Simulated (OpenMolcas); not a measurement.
# Ni⁴⁺ among point charges: CASSCF and CASPT2 levels and susceptibility

Aim: the splitting of the states of Ni⁴⁺ in the field of 6 point charges, its lowest levels with spin-orbit coupling and its magnetic susceptibility.

Program: OpenMolcas 26.06. Level of theory: state-averaged CASSCF and CASPT2, spin-orbit coupling by RASSI with atomic mean-field integrals. These are calculated values, not measurements, unless marked.

## 1. Starting point

- Species: Ni⁴⁺ (nickel, Z = 28, 24 electrons)
- Basis: ANO-RCC-VDZP [5s4p2d1f], 34 functions
- Scalar Hamiltonian: DKH2, point nucleus
- Inactive shells: 1s 2s 2p 3s 3p
- Active space: 6 electrons in 5 orbitals (3d)
- Some configurations of this space: 3d⁶
- Orbitals: optimised for each spin and parity, averaged over all roots

The outer shells:

3d6
```
3d [↑↓][↑ ][↑ ][↑ ][↑ ]
```

The ion sits among 6 point charges of -2 e arranged as an octahedron (Oh), 1.7 Å from the ion.

The work runs as a chain of OpenMolcas steps in one folder; each step below is one input file. Labels, J, g values, rates, χT and fits are worked out afterwards by a script from the matrices that RASSI stores. The input lists half of the charges; inversion (Group=XYZ) makes the rest.

## 2. GATEWAY and SEWARD: basis and integrals

a.inp

```
&GATEWAY
Coord
1

Ni 0.0 0.0 0.0
Basis=ANO-RCC-VDZP
Group=XYZ
NoMove
AngMom=0.0 0.0 0.0
AMFI
XField
3 Angstrom 0
1.700000 0.000000 0.000000 -2.000000
0.000000 1.700000 0.000000 -2.000000
0.000000 0.000000 1.700000 -2.000000
&SEWARD
```

Command:

```console
$ OMP_NUM_THREADS=1 MOLCAS_MEM=1689 MOLCAS_PROJECT=a pymolcas a.inp > a.log
```

The program printed:

```text
Basis set label: NI.ANO-RCC...5S4P2D1F.

      Electronic valence basis set:
      ------------------
      Associated Effective Charge  28.000000 au
      Associated Actual Charge     28.000000 au
      Nuclear Model: Point charge

      Shell  nPrim  nBasis  Cartesian Spherical Contaminant
         s      21       5        X
         p      15       4        X
         d      10       2                 X
         f       6       1                 X
                  Relativistic Douglas-Kroll-Hess integrals:
                    - DKH order of Hamiltonian: 2
                    - DKH order of Properties : 0
                  Atomic mean-field integrals
```

## 3. CASSCF: quintets of even parity, 5 roots

a.inp

```
&RASSCF
FileOrb=start.orb
Symmetry=1
Spin=5
nActEl=6 0 0
Inactive=3 6
Ras2=5 0
CIRoot=5 5 1
SDav=5
CIMx=300
Iter=120 100
PrWF=0.3
OrbListing=Nothing
MaxOrb=0
>>> COPY $Project.JobIph JOB001
```

start.orb holds the contracted functions of the basis, ordered by shell, or the orbitals of the step before.

The program printed (excerpt; [...] marks lines left out):

```text
[...]
      Number of active orbitals                  5
[...]
      Spin quantum number                      2.0
[...]
      Active orbitals                            5   0
[...]
      Number of CSFs                             5
      Number of root(s) required                 5
[...]
      Convergence after  8 iterations
[...]
      Natural orbitals and occupation numbers for root  1
      sym 1:   1.000000   2.000000   1.000000   1.000000   1.000000
      Natural orbitals and occupation numbers for root  2
      sym 1:   1.000000   1.000000   1.000000   1.000000   2.000000
      Natural orbitals and occupation numbers for root  3
      sym 1:   1.000000   1.000000   1.000000   2.000000   1.000000
::    RASSCF root number  1 Total energy:  -1529.95712793
::    RASSCF root number  2 Total energy:  -1529.95712793
::    RASSCF root number  3 Total energy:  -1529.95712793
::    RASSCF root number  4 Total energy:  -1529.93446757
::    RASSCF root number  5 Total energy:  -1529.93446757
```

## 4. CASSCF: triplets of even parity, 45 roots

a.inp

```
&RASSCF
FileOrb=start.orb
Symmetry=1
Spin=3
nActEl=6 0 0
Inactive=3 6
Ras2=5 0
CIRoot=45 45 1
SDav=45
CIMx=300
Iter=120 100
PrWF=0.3
OrbListing=Nothing
MaxOrb=0
>>> COPY $Project.JobIph JOB002
```

Command:

```console
$ OMP_NUM_THREADS=1 MOLCAS_MEM=1689 MOLCAS_PROJECT=a pymolcas a.inp > a.log
```

The program printed (excerpt; [...] marks lines left out):

```text
[...]
      Number of active orbitals                  5
[...]
      Spin quantum number                      1.0
[...]
      Active orbitals                            5   0
[...]
      Number of CSFs                            45
      Number of root(s) required                45
[...]
      Convergence after  7 iterations
[...]
      Natural orbitals and occupation numbers for root  1
      sym 1:   0.312648   1.805617   0.956357   1.193164   1.732214
      Natural orbitals and occupation numbers for root  2
      sym 1:   0.957146   1.732725   0.311944   1.805787   1.192398
      Natural orbitals and occupation numbers for root  3
      sym 1:   0.238594   1.133042   1.034033   1.792030   1.802301
::    RASSCF root number  1 Total energy:  -1529.83355674
::    RASSCF root number  2 Total energy:  -1529.83355674
::    RASSCF root number  3 Total energy:  -1529.83355674
[...]
::    RASSCF root number 27 Total energy:  -1529.76981321
::    RASSCF root number 28 Total energy:  -1529.76659908
::    RASSCF root number 29 Total energy:  -1529.76659908
::    RASSCF root number 30 Total energy:  -1529.76659908
```

## 5. Reference wave functions, singlets of even parity, 50 roots

a.inp

```
&RASSCF
FileOrb=start.orb
Symmetry=1
Spin=1
nActEl=6 0 0
Inactive=3 6
Ras2=5 0
CIRoot=50 50 1
SDav=50
CIMx=300
Iter=120 100
PrWF=0.3
OrbListing=Nothing
MaxOrb=0
>>> COPY $Project.JobIph JOB003
```

The program printed (excerpt; [...] marks lines left out):

```text
[...]
      Number of active orbitals                  5
[...]
      Spin quantum number                      0.0
[...]
      Active orbitals                            5   0
[...]
      Number of CSFs                            50
      Number of root(s) required                50
[...]
      Convergence after  7 iterations
[...]
      Natural orbitals and occupation numbers for root  1
      sym 1:   1.895503   0.156746   0.156746   1.895503   1.895503
      Natural orbitals and occupation numbers for root  2
      sym 1:   1.929764   0.150220   0.990205   1.919119   1.010692
      Natural orbitals and occupation numbers for root  3
      sym 1:   0.358497   1.237064   0.781919   1.692809   1.929711
::    RASSCF root number  1 Total energy:  -1529.78400925
::    RASSCF root number  2 Total energy:  -1529.77154328
::    RASSCF root number  3 Total energy:  -1529.77154328
[...]
::    RASSCF root number 27 Total energy:  -1529.67555978
::    RASSCF root number 28 Total energy:  -1529.67555978
::    RASSCF root number 29 Total energy:  -1529.65041613
::    RASSCF root number 30 Total energy:  -1529.64592027
```

## 6. State interaction with spin-orbit coupling

a.inp

```
&RASSI
NrOfJobIphs=3 5 45 50
1 2 3 4 5
1 2 3 4 5 6 7 8 9 10 11 12 13 14 15 16 17 18 19 20 21 22 23 24 25 26 27
28 29 30 31 32 33 34 35 36 37 38 39 40 41 42 43 44 45
1 2 3 4 5 6 7 8 9 10 11 12 13 14 15 16 17 18 19 20 21 22 23 24 25 26 27
28 29 30 31 32 33 34 35 36 37 38 39 40 41 42 43 44 45 46 47 48 49 50
IphNames
JOB001
JOB002
JOB003
EJob
SpinOrbit
DIPRint=1.0
SOCoupling=1000.0
Subsets=2
Property=9
'ANGMOM' 1 'ANGMOM' 2 'ANGMOM' 3 'MLTPL  1' 1 'MLTPL  1' 2 'MLTPL  1' 3
'AMFI' 1 'AMFI' 2 'AMFI' 3
SOProperty=3
'ANGMOM' 1 'ANGMOM' 2 'ANGMOM' 3
```

The program printed (excerpt; [...] marks lines left out):

```text
SPIN-FREE ENERGIES:
  (Shifted by EMIN (a.u.) =      -1529.9571279294)
 SF State       Relative EMIN(au)   Rel lowest level(eV)    D:o, cm**(-1)      L_eff
     1             0.0000000000        0.0000000000              0.0000         2.0
     2             0.0000000000        0.0000000000              0.0000         2.0
     3             0.0000000000        0.0000000000              0.0000         2.0
     4             0.0226603560        0.6166196986           4973.3733         2.0
     5             0.0226603560        0.6166196986           4973.3733         2.0
     6             0.1235711903        3.3625433892          27120.7414         4.4
     7             0.1235711903        3.3625433892          27120.7414         4.4
     8             0.1235711903        3.3625433892          27120.7414         4.4
     9             0.1315668689        3.5801168879          28875.5901         4.8
    10             0.1315668689        3.5801168879          28875.5901         4.8
[...]
Eigenvalues of complex Hamiltonian:
   -----------------------------------
  (Shifted by EMIN (a.u.) =      -1529.9571279294)
 SO State       Relative EMIN(au)   Rel lowest level(eV)    D:o, cm**(-1)     J-value
     1            -0.0034088039        0.0000000000              0.0000         2.9
     2            -0.0034088039        0.0000000000              0.0000         3.3
     3            -0.0034088039        0.0000000000              0.0000         3.0
     4            -0.0018365300        0.0427837523            345.0742         2.8
     5            -0.0018365300        0.0427837523            345.0742         2.8
     6            -0.0015871387        0.0495700349            399.8093         3.0
     7            -0.0015871387        0.0495700349            399.8093         2.2
     8            -0.0015871387        0.0495700349            399.8093         3.0
     9             0.0003781123        0.1030472377            831.1320         2.4
    10             0.0011091179        0.1229389135            991.5692         2.3
    11             0.0011091179        0.1229389135            991.5692         2.0
[...]
```

Time for these steps: 41 s (1 thread, shared host).

States without spin-orbit coupling:

| state | degeneracy | E (cm-1) | free-ion L (%) |
| --- | --- | --- | --- |
| 5T2 | 3 | 0 | D (100) |
| 5E | 2 | 4973 | D (100) |
| 3T1 | 3 | 27121 | H (75) |
| 3T2 | 3 | 28876 | H (88) |
| 3T1 | 3 | 30592 | H (68) |
| 3E | 2 | 32198 | H (92) |
| 3T1 | 3 | 33886 | P (67) |
| 3T2 | 3 | 34809 | G (51) |
| 3A2 | 1 | 36737 | F (100) |
| 3T1 | 3 | 36860 | F (46) |
| 3T2 | 3 | 37332 | F (50) |
| 1A1 | 1 | 37995 | I (55) |
| 3E | 2 | 39101 | G (90) |
| 1T1 | 3 | 40731 | I (72) |
| 3A1 | 1 | 41111 | G (100) |
| 3T1 | 3 | 41816 | G (65) |
| 1T2 | 3 | 43386 | I (97) |
| 1E | 2 | 45602 | G (61) |
| 1A1 | 1 | 46502 | G (46) |
| 1A2 | 1 | 46989 | I (99) |
| 1T2 | 3 | 47210 | I (85) |
| 1T1 | 3 | 47763 | G (71) |
| 3T2 | 3 | 48349 | D (98) |
| 1E | 2 | 49686 | I (59) |

With spin-orbit coupling:

```tsv
E (cm-1)	Degeneracy	Label	2S+1
0.0	3	T2	5
345.1	2	E	5
399.8	3	T1	5
831.1	1	A1	5
991.6	3	T1	5
1089	3	T2	5
5671	1	A2	5
5712	3	T2	5
5751	2	E	5
5800	3	T1	5
5848	1	A1	5
27376	2	E	3
27452	3	T2	3
27929	1	A1	3
28068	3	T1	3
29241	1	A2	3
29399	3	T2	3
29533	3	T1	3
29724	2	E	3
31062	3	T1	3
31074	2	E	3
31178	3	T2	3
31231	1	A1	3
32679	3	T1	3
```

The table of states holds 24 of 43 computed; the rest, higher up, is left out.

Powder χT (cm³ K/mol): 3.31 at 2 K, 3.33 at 5 K, 3.37 at 10 K, 3.43 at 20 K, 3.63 at 50 K, 3.95 at 100 K, 4.19 at 150 K, 4.34 at 200 K, 4.42 at 250 K, 4.47 at 300 K.

Orbitals of the lowest block (energies include the constant potential of the surroundings):

```
shell     space  energy (hartree)  mean occupation  ⟨r²⟩ (bohr²)
   1s  inactive         -307.3153            2.000       0.00389
   2s  inactive          -37.2225            2.000        0.0700
   2p  inactive          -31.6812            6.000        0.0566
   3s  inactive           -3.5398            2.000         0.627
   3p  inactive           -1.8158            6.000         0.680
   3d      RAS2                              6.000         0.894
```

(Continued in part 2 of 2.)

Of two timed runs behind this, the shorter took 8.8 s of wall time and the longer 41 s, on one thread (processor not recorded).
